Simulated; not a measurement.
# InH2(NCO) (CH₂InNO): single points with varied inputs

How do the results and run time of InH2(NCO) (CH₂InNO) respond when the settings are drawn wide?

The runs use an electronic-structure code, Gaussian basis; the settings change from run to run.

2 further runs of the same task are left out: 2 set aside as unsound or not needed. Runs told in other sessions of the task aren't counted.

**1. The molecule**

The structure was relaxed beforehand with PBE0-D4/def2-SVP. In takes a core potential in def2 sets; no spin-orbit term is included.

6 atoms, charge 0, spin multiplicity 1.

Atoms are counted from 1 here; the program's logs count them from 0.

Bond lengths: In1–H2 1.710 Å, In1–H3 1.710 Å, In1–N4 2.047 Å, N4–C5 1.199 Å, C5–O6 1.175 Å. Angles: H2–In1–H3 135.5°, H2–In1–N4 112.3°, H3–In1–N4 112.2°, In1–N4–C5 178.3°, N4–C5–O6 179.8°.

Geometry (Å):

```xyz
6

In    0.6981    1.2163    0.0046
H     2.3915    0.9806    0.0532
H    -0.3433    2.5727   -0.0302
N    -0.3321   -0.5519   -0.0223
C    -0.9185   -1.5973   -0.0083
O    -1.4957   -2.6204    0.0030
```

**2. wB97/def2-SVPD**

Set apart from the defaults: charge +1, multiplicity 2, atoms shaken by 0.08 Å, density fitting with def2-universal-jkfit.

in.yaml reads:

```yaml
crystal:
  periodic: [false, false, false]
  atoms:
    - {symbol: In, position_ang: [0.722979, 1.160811, -0.067968]}
    - {symbol: H, position_ang: [2.602107, 1.080340, 0.005162]}
    - {symbol: H, position_ang: [-0.320626, 2.569362, -0.083881]}
    - {symbol: N, position_ang: [-0.315094, -0.602226, 0.077824]}
    - {symbol: C, position_ang: [-0.860519, -1.619606, -0.012591]}
    - {symbol: O, position_ang: [-1.576396, -2.640149, 0.034105]}
basis:
  gaussian: {orbitals: def2-SVPD, fitting: {mean_field: def2-universal-jkfit}}
total_charge: 1
magnetization: {spin_polarized: true, initial_magnetization: 1}
hamiltonian: {xc: {name: wB97}}
output: {forces: true}
```

Run with:

```
$ dft run in.yaml --threads 4 --pin off --events-out ev --progress --plain --max-ram 3916MiB
```

Standard output:

```text
Functional definition: wB97
  name "wB97"
  cite "Chai & Head-Gordon, J. Chem. Phys. 128, 084106 (2008) doi:10.1063/1.2834918"
  cite "Becke, J. Chem. Phys. 107, 8554 (1997) doi:10.1063/1.475007"
  parameter omega = 0.4/bohr
  parameter cx1 = 1.13116
  parameter cx2 = -2.74915
  parameter cx3 = 12.0900
  parameter cx4 = -5.71642
  parameter css1 = -2.55352
  parameter css2 = 11.8926
  parameter css3 = -26.9452
  parameter css4 = 17.0927
  parameter cos1 = 3.99051
  parameter cos2 = -17.0066
  parameter cos3 = 1.07292
  parameter cos4 = 8.88211
  # The coefficients of nought are those of the uniform gas.
  exchange = spin_sum(e_x_unif_sr(omega)*poly(b97_u_x, 1, cx1, cx2, cx3, cx4)) + exact_x_lr(omega)
  correlation = spin_sum(e_c_pw_same_spin*poly(b97_u_same, 1, css1, css2, css3, css4))
      + integral(e_c_pw_opposite_spin*poly(b97_u_opposite, 1, cos1, cos2, cos3, cos4))
483 factors; integrals over basis functions are off by at most 4.4e-1 eV
483 factors; integrals over basis functions are off by at most 3.5e-3 eV
mean field evaluation 1: about -9753.3969 eV, gradient 5.1e1 eV
mean field evaluation 2: about -9677.0239 eV, gradient 1.1e2 eV
mean field evaluation 4: about -9764.7994 eV, gradient 1.1e1 eV
mean field evaluation 8: about -9765.8903 eV, gradient 2.1e0 eV
mean field evaluation 16: about -9766.1936 eV, gradient 5.9e-2 eV
mean field evaluation 32: about -9766.1936 eV, gradient 4.9e-5 eV
mean field -9766.19360705 eV, -358.9009952954 hartree, gradient 5.1e-6 eV, S^2 0.788308; 4 other end points of the search recorded, 0 dependent functions left out
the calculation of the forces begins
reference -9766.19359088 eV, -358.9009947010 hartree; 22, 21 occupied and 89, 90 virtual orbitals, 483 factors
Total energy: -9766.19359088 eV, -358.9009947010 hartree
Atom 0 at     0.722979     1.160811    -0.067968 Å, force     2.513625     2.760978     0.102645 eV/Å
Atom 1 at     2.602107     1.080340     0.005162 Å, force    -1.929566    -0.286014    -0.120829 eV/Å
Atom 2 at    -0.320626     2.569362    -0.083881 Å, force     0.254605    -0.819185    -0.051945 eV/Å
Atom 3 at    -0.315094    -0.602226     0.077824 Å, force     1.663838     2.331812     0.009639 eV/Å
Atom 4 at    -0.860519    -1.619606    -0.012591 Å, force    -5.263138    -7.465921     0.572281 eV/Å
Atom 5 at    -1.576396    -2.640149     0.034105 Å, force     2.760636     3.478330    -0.511791 eV/Å
Dipole moment:    -0.163460    -0.359810    -0.045103 e Å
```

Run time: 9 s. Hardware: 4 threads of Arm Neoverse V1, shared host.

Largest force 9.152 eV/Å, ⟨S²⟩ 0.788.

**3. CCSD(T)/def2-SVP**

Options: charge +1, multiplicity 2, high accuracy.

in.yaml reads:

```yaml
crystal:
  periodic: [false, false, false]
  atoms:
    - {symbol: In, position_ang: [0.698053, 1.216346, 0.004608]}
    - {symbol: H, position_ang: [2.391517, 0.980568, 0.053227]}
    - {symbol: H, position_ang: [-0.343286, 2.572672, -0.030155]}
    - {symbol: N, position_ang: [-0.332090, -0.551917, -0.022343]}
    - {symbol: C, position_ang: [-0.918543, -1.597305, -0.008312]}
    - {symbol: O, position_ang: [-1.495660, -2.620364, 0.002985]}
basis:
  gaussian: {orbitals: def2-SVP}
total_charge: 1
magnetization: {spin_polarized: true, initial_magnetization: 1}
hamiltonian: {xc: {name: HF}}
correlation: {method: ccsd_t}
accuracy: high
```

Same command.

Standard output:

```text
Functional definition: HF
  name "HF"
  cite "Fock, Z. Phys. 61, 126 (1930) doi:10.1007/BF01340294"
  parent pbe
  exchange = exact_x
  correlation = 0
1769 factors; integrals over basis functions are off by at most 3.3e-9 eV
mean field evaluation 1: about -9707.9013 eV, gradient 3.8e1 eV
mean field evaluation 2: about -9707.9158 eV, gradient 3.8e1 eV
mean field evaluation 4: about -9715.8660 eV, gradient 5.3e0 eV
mean field evaluation 8: about -9717.1574 eV, gradient 1.2e0 eV
mean field evaluation 16: about -9717.2260 eV, gradient 2.6e-5 eV
mean field evaluation 32: about -9717.2260 eV, gradient 1.7e-2 eV
mean field evaluation 64: about -9717.0588 eV, gradient 1.6e-1 eV
mean field evaluation 96: about -9717.0094 eV, gradient 9.9e-1 eV
mean field evaluation 128: about -9717.0587 eV, gradient 7.7e-2 eV
mean field evaluation 160: about -9715.2436 eV, gradient 5.2e0 eV
mean field evaluation 192: about -9713.0482 eV, gradient 1.3e-2 eV
mean field evaluation 224: about -9712.2267 eV, gradient 4.7e-3 eV
mean field evaluation 256: about -9711.7853 eV, gradient 1.3e0 eV
mean field evaluation 288: about -9712.1046 eV, gradient 1.6e0 eV
mean field evaluation 320: about -9709.3360 eV, gradient 1.7e-2 eV
mean field evaluation 352: about -9707.7140 eV, gradient 7.8e-2 eV
mean field evaluation 384: about -9712.2195 eV, gradient 1.5e0 eV
mean field -9717.22597275 eV, -357.1014679261 hartree, gradient 8.8e-8 eV, S^2 0.909654; 7 other end points of the search recorded, 0 dependent functions left out
determinant -9717.22597275 eV, -357.1014679261 hartree, with singles and doubles -9731.69693139 eV, -357.6332658476 hartree
determinant -9717.05893773 eV, -357.0953295023 hartree, with singles and doubles -9731.46827411 eV, -357.6248628474 hartree
determinant -9717.22597275 eV, -357.1014679261 hartree, with singles and doubles -9731.70794043 eV, -357.6336704223 hartree
determinant -9717.05893773 eV, -357.0953295023 hartree, with singles and doubles -9731.47352988 eV, -357.6250559934 hartree
7 core orbitals not correlated: weight in the atoms' cores, before any rotation towards them, 1.000 or more for the frozen orbitals, at most 0.000 for the correlated occupied ones
reference -9717.22597275 eV, -357.1014679261 hartree; 15, 14 occupied and 56, 57 virtual orbitals, 1769 factors
second order -13.28341389 eV of doubles, -0.00000000 eV of singles
cycle   1  -14.48196716 eV  change    5.2e-7 eV  update   2.4e-6
cycle   2  -14.48196739 eV  change   -2.3e-7 eV  update   2.0e-6
cycle   3  -14.48196831 eV  change   -9.2e-7 eV  update   1.8e-6
cycle   4  -14.48197054 eV  change   -2.2e-6 eV  update   1.6e-6
cycle   5  -14.48197080 eV  change   -2.5e-7 eV  update   1.4e-6
cycle   6  -14.48197011 eV  change    6.9e-7 eV  update   1.3e-6
cycle   7  -14.48197042 eV  change   -3.1e-7 eV  update   1.2e-6
cycle   8  -14.48196971 eV  change    7.1e-7 eV  update   9.8e-7
cycle   9  -14.48196954 eV  change    1.7e-7 eV  update   5.7e-7
cycle  10  -14.48196947 eV  change    6.8e-8 eV  update   4.2e-7
cycle  11  -14.48196938 eV  change    9.2e-8 eV  update   2.6e-7
cycle  12  -14.48196935 eV  change    2.7e-8 eV  update   1.0e-7
cycle  13  -14.48196934 eV  change    1.2e-8 eV  update   4.4e-8
cycle  14  -14.48196932 eV  change    1.4e-8 eV  update   2.6e-8
cycle  15  -14.48196932 eV  change   -2.0e-9 eV  update   1.4e-8
cycle  16  -14.48196932 eV  change    2.5e-9 eV  update   6.9e-9
cycle  17  -14.48196932 eV  change    3.2e-9 eV  update   3.6e-9
cycle  18  -14.48196931 eV  change    4.1e-9 eV  update   1.3e-9
cycle  19  -14.48196931 eV  change    2.4e-9 eV  update  5.8e-10
cycle  20  -14.48196931 eV  change   9.1e-10 eV  update  2.8e-10
perturbative correction -0.54418296 eV, -0.0199983551 hartree
Total energy: -9732.25212502 eV, -357.6536688371 hartree
```

Run time: 49 s. Hardware: 4 threads of Arm Neoverse V1, shared host; peak memory 0.79 GiB.

⟨S²⟩ 0.910, T1 0.031. The spin excess of 0.16 shows a contaminated determinant.

**4. r2SCAN50/def2-SVP**

Options: atoms shaken by 0.03 Å, D3(BJ) with three-body dispersion, relativity set to scalar.

in.yaml reads:

```yaml
crystal:
  periodic: [false, false, false]
  atoms:
    - {symbol: In, position_ang: [0.704407, 1.244759, 0.010366]}
    - {symbol: H, position_ang: [2.404128, 0.973431, 0.022607]}
    - {symbol: H, position_ang: [-0.376707, 2.543850, -0.056462]}
    - {symbol: N, position_ang: [-0.307825, -0.537219, -0.070448]}
    - {symbol: C, position_ang: [-0.874847, -1.611475, 0.004614]}
    - {symbol: O, position_ang: [-1.540195, -2.681159, -0.001582]}
basis:
  gaussian: {orbitals: def2-SVP}
hamiltonian: {xc: {name: r2SCAN50}, dispersion: d3bjatm, pseudopotentials: {relativity: scalar}}
scf: {omitted_lower_state_checks: [starts]}
output: {forces: true}
```

The command is unchanged.

Standard output:

```text
Functional definition: r2SCAN50
  name "r2SCAN50"
  cite "Bursch, Neugebauer, Ehlert & Grimme, J. Chem. Phys. 156, 134105 (2022) doi:10.1063/5.0086040"
  cite "Furness, Kaplan, Ning, Perdew & Sun, J. Phys. Chem. Lett. 11, 8208 (2020) doi:10.1021/acs.jpclett.0c02405"
  cite "Furness, Kaplan, Ning, Perdew & Sun, J. Phys. Chem. Lett. 11, 9248 (2020) doi:10.1021/acs.jpclett.0c03077"
  parent r2scan
  parameter a = 0.5
  parameter k0 = 0.174
  parameter k1 = 0.065
  parameter a1 = 4.9479
  exchange = (1 - a)*r2scan_x(k0 = k0, k1 = k1, a1 = a1) + a*exact_x
  correlation = r2scan_c
these checks for a lower state are left out or cut short: starts
855 factors; integrals over basis functions are off by at most 1.1e-3 eV
mean field evaluation 1: about -9770.9900 eV, gradient 4.3e1 eV
mean field evaluation 2: about -9770.1983 eV, gradient 4.9e1 eV
mean field evaluation 4: about -9774.5399 eV, gradient 1.2e0 eV
mean field evaluation 8: about -9774.8111 eV, gradient 4.8e-1 eV
mean field evaluation 16: about -9774.8116 eV, gradient 5.7e-5 eV
mean field -9774.81156466 eV, -359.2176993959 hartree, gradient 5.7e-5 eV, S^2 0.000000; 0 other end points of the search recorded, 0 dependent functions left out
the calculation of the forces begins
reference -9774.81157280 eV, -359.2176996953 hartree; 22, 22 occupied and 56, 56 virtual orbitals, 855 factors
Total energy: -9774.84859208 eV, -359.2190601287 hartree
Relativity: scalar
Atom 0 at     0.704407     1.244759     0.010366 Å, force     0.315368    -0.213086    -0.136814 eV/Å
Atom 1 at     2.404128     0.973431     0.022607 Å, force    -0.353835     0.118438     0.051313 eV/Å
Atom 2 at    -0.376707     2.543850    -0.056462 Å, force     0.033425     0.051871     0.054287 eV/Å
Atom 3 at    -0.307825    -0.537219    -0.070448 Å, force    -1.630485    -3.534250     0.484588 eV/Å
Atom 4 at    -0.874847    -1.611475     0.004614 Å, force    -2.657364    -2.874112    -0.701074 eV/Å
Atom 5 at    -1.540195    -2.681159    -0.001582 Å, force     4.292892     6.451139     0.247700 eV/Å
Dipole moment:     0.565174     0.976610     0.060103 e Å
Checks for a lower state left out: starts
```

Wall time 1.9 s (4 threads of Arm Neoverse V1, shared host).

Largest force 7.753 eV/Å, dipole 5.43 D.

**5. All runs side by side**

```csv
level,charge,multiplicity,geometry,functions,energy (eV),time
wB97/def2-SVPD,1,2,shaken,111,-9766.194,9 s
CCSD(T)/def2-SVP,1,2,relaxed,78,-9732.252,49 s
r2SCAN50/def2-SVP,0,1,shaken,78,-9774.849,1.9 s
```

**6. Summary of results**

| quantity | value |
| --- | --- |
| runs | 3 |
| quickest | r2SCAN50/def2-SVP, 1.9 s |
| slowest | CCSD(T)/def2-SVP, 49 s |

In words: The runs differ in state or geometry as well as level, so their energies can't be set against each other. CCSD(T)/def2-SVP took 26 times as long as r2SCAN50/def2-SVP. The jobs differ in tasks and options as well as level.
